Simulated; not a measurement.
Debugging an equation of state with a fit of YS2, space group Fd-3m (unnamed code through its Python package).

Notebook, run cell by cell (the value of a cell's last expression is shown):

```python
import dft
import numpy as np
from scipy.optimize import curve_fit
```

```python
vectors0 = np.array([
    [0.0, 3.914717, 3.914717],
    [3.914717, 0.0, 3.914717],
    [3.914717, 3.914717, 0.0],
])
sites = [
    ("Y", (0.0, 0.0, 0.0)),
    ("Y", (0.25, 0.25, 0.25)),
    ("S", (0.625, 0.625, 0.625)),
    ("S", (0.125, 0.625, 0.625)),
    ("S", (0.625, 0.125, 0.625)),
    ("S", (0.625, 0.625, 0.125)),
]
```

```python
def make_crystal(cell):
    crystal = dft.Crystal(lattice=dft.Lattice.of(cell))
    for symbol, position in sites:
        crystal = crystal.atom(symbol, position)
    return crystal
```

```python
def vinet(v, e0, v0, b0, b1):
    eta = (v / v0) ** (1 / 3)
    return e0 + 2 * b0 * v0 / (b1 - 1) ** 2 * (2 - (5 + 3 * b1 * (eta - 1) - 3 * eta) * np.exp(-1.5 * (b1 - 1) * (eta - 1)))
```

```python
# scale the volume, keep shape and fractions
volumes, energies = [], []
for scale in np.linspace(0.92, 1.08, 7):
    cell = vectors0 * scale ** (1 / 3)
    calc = make_crystal(cell).calculation().occupations("fixed").basis(500).kpoints(4, 4, 4)
    data = calc.run(threads=1, pin="off").report
    volumes.append(abs(np.linalg.det(cell)) / len(sites))
    energies.append(data["free_energy_ev"] / len(sites))
    print(f"V = {volumes[-1]:8.4f} A^3/atom  F = {energies[-1]:.5f} eV/atom")
```

    RunWarning: iter 1: σ=0 fill of 23 bands saw a band overlap (occupied 12.6858 eV > unoccupied 11.7968 eV) — on an unconverged iterate often a transient of an unconverged empty band; one that stands at the close is told there (band_overlap_at_count); if the run fails to converge, the spectrum is likely genuinely metallic at σ=0 — use a smearing of finite width or the tetrahedron method (which not every kind of run takes: see the entry of scf.occupations.method in the input reference), with at least one empty band (raise scf.n_extra_bands, or leave it out; where the count is already the smallest k-point's plane-wave count, raise basis.ecutwfc first)
    RunWarning: a fill by count may have filled part of one level: at k-index 7 the highest filled band, 11.775220 eV, and the lowest empty band, 11.775220 eV, stand 1.066e-14 eV apart, within the solve's uncertainty, 3.162e-4 eV. If they are one level, whatever splits it, however little, can move the result. A smearing (`scf.occupations.method` with a `width`) well over the split that the run's distortions make, where the deck can take one, can fill the level evenly. On an open shell (a free atom, a radical) an even fill, a smearing's or one that the run's symmetry operations hold, can lie tenths of an eV above a state that splits the level, and an energy difference taken against it is then off by as much. To look for that state on an open shell, re-run with `crystal.symmetry.detect: false`, without `crystal.symmetry.time_reversal: true` (on a non-collinear deck from a starting moment too), where the deck allows it, and compare the energies; that run can end on one of several states, or fail to converge. If the gap is true, a tighter SCF threshold (`scf.convergence.dr2_threshold`, or `saddle.dr2_threshold`, `phonons.dr2_threshold` by `fd` or `hamiltonian.hubbard.lr.dr2_threshold` [...]
    RunWarning: the bands overlap at the fill by count (23 filled at each k-point of a channel): the highest filled level, 12.678176 eV at k-index 0, stands 0.9030 eV over the lowest empty one, 11.775220 eV at k-index 7, so that a fill of the lowest levels lies lower and no gap is reported. A metal, or a carrier in a host's bands, wants a smearing of finite width or the tetrahedron method (`scf.occupations.method`). A defect's level that its images broaden is meant whole, and this fill is then the right one; a shifted mesh or single k-points narrow the overlap
    V =  18.3979 A^3/atom  F = -1884.28984 eV/atom
    Traceback (most recent call last):
      File "<cell 5>", line 6, in <module>
        data = calc.run(threads=1, pin="off").report
               ~~~~~~~~^^^^^^^^^^^^^^^^^^^^^^
      ...
    dft.NonConvergedError: did not converge after 100 iterations: dr2 = 2.63e-3 (threshold 1.00e-7), under the density mixer `msr1`, which `scf.mixing.algorithm: auto` chose by the deck's other keys (type `scf.mixing.algorithm: msr1` to keep it); at k-index 7, counted from 0 in this SCF's own list of k-points, the highest band that the last eigensolve's fill by count filled, 11.361535 eV, and the lowest that it left empty, 11.361535 eV, lay 4.619e-11 eV apart, the closest at any k-point: where those lie closer than the levels still move from one iteration to the next, and no symmetry of the run holds them equal, such a fill need not settle, and opposed starting moments at zero total moment, or else a narrow smearing, may settle it (`scf.occupations.method`, Limitations, in the input reference); raise `scf.max_iter`, which need not help a stalled SCF, or adjust the mixing (`scf.mixing`) or, under a smearing, its width (`scf.occupations.width`, in either direction: another width is another result); this SCF holds its density and magnetisation to the symmetry operations that it keeps, and cannot end on a state that breaks one of them: if the state sought breaks one, re-run with [...]

Find the fault and give the corrected session.

The fault: fixed occupations, though the bands overlap at this level of theory. The correction:

```diff
--- before
+++ after
@@
     cell = vectors0 * scale ** (1 / 3)
-    calc = make_crystal(cell).calculation().occupations("fixed").basis(500).kpoints(4, 4, 4)
+    calc = make_crystal(cell).calculation().occupations("fermi_dirac", width=0.1).basis(500).kpoints(4, 4, 4)
     data = calc.run(threads=1, pin="off").report
```

The cells in order, each with its output:

(earlier cells as before)

In [5]:
```python
# scale the volume, keep shape and fractions
volumes, energies = [], []
for scale in np.linspace(0.92, 1.08, 7):
    cell = vectors0 * scale ** (1 / 3)
    calc = make_crystal(cell).calculation().occupations("fermi_dirac", width=0.1).basis(500).kpoints(4, 4, 4)
    data = calc.run(threads=1, pin="off").report
    volumes.append(abs(np.linalg.det(cell)) / len(sites))
    energies.append(data["free_energy_ev"] / len(sites))
    print(f"V = {volumes[-1]:8.4f} A^3/atom  F = {energies[-1]:.5f} eV/atom")
```
```text
V =  18.3979 A^3/atom  F = -1884.34703 eV/atom
V =  18.9311 A^3/atom  F = -1884.36137 eV/atom
V =  19.4644 A^3/atom  F = -1884.36879 eV/atom
V =  19.9977 A^3/atom  F = -1884.37014 eV/atom
V =  20.5310 A^3/atom  F = -1884.36615 eV/atom
V =  21.0642 A^3/atom  F = -1884.35746 eV/atom
V =  21.5975 A^3/atom  F = -1884.34463 eV/atom
```

In [6]:
```python
guess = (min(energies), volumes[int(np.argmin(energies))], 0.5, 4.5)
(e0, v0, b0, b1), _ = curve_fit(vinet, np.array(volumes), np.array(energies), p0=guess, maxfev=20000)
print(f"Vinet fit: V0 = {v0:.4f} A^3/atom, B0 = {160.21766 * b0:.1f} GPa, B1 = {b1:.2f}")
print("largest residual", round(1000 * float(np.abs(vinet(np.array(volumes), e0, v0, b0, b1) - energies).max()), 3), "meV/atom")
```
```text
Vinet fit: V0 = 19.8565 A^3/atom, B0 = 61.8 GPa, B1 = 3.79
largest residual 0.006 meV/atom
```

Reading the output:
- Absolute energies stand on the zero of these potentials, so only differences at equal settings mean something.
- No spin polarisation was allowed.
- Shape and fractional positions are held along the curve, so the bulk modulus is an upper value where they are free to relax.
- The mesh is modest for a metal, so energies can be off by several to tens of meV an atom and pressures by half a GPa or more; differences at equal mesh fare better.
- No functional is typed, so the default, PBE, holds.
- This cell is a computed structure, which may not be the phase found in nature.
- Finished in 10 s on 1 thread of Intel(R) Xeon(R) Platinum 8488C (Sapphire Rapids), with other jobs on the host, peak memory 0.52 GiB.
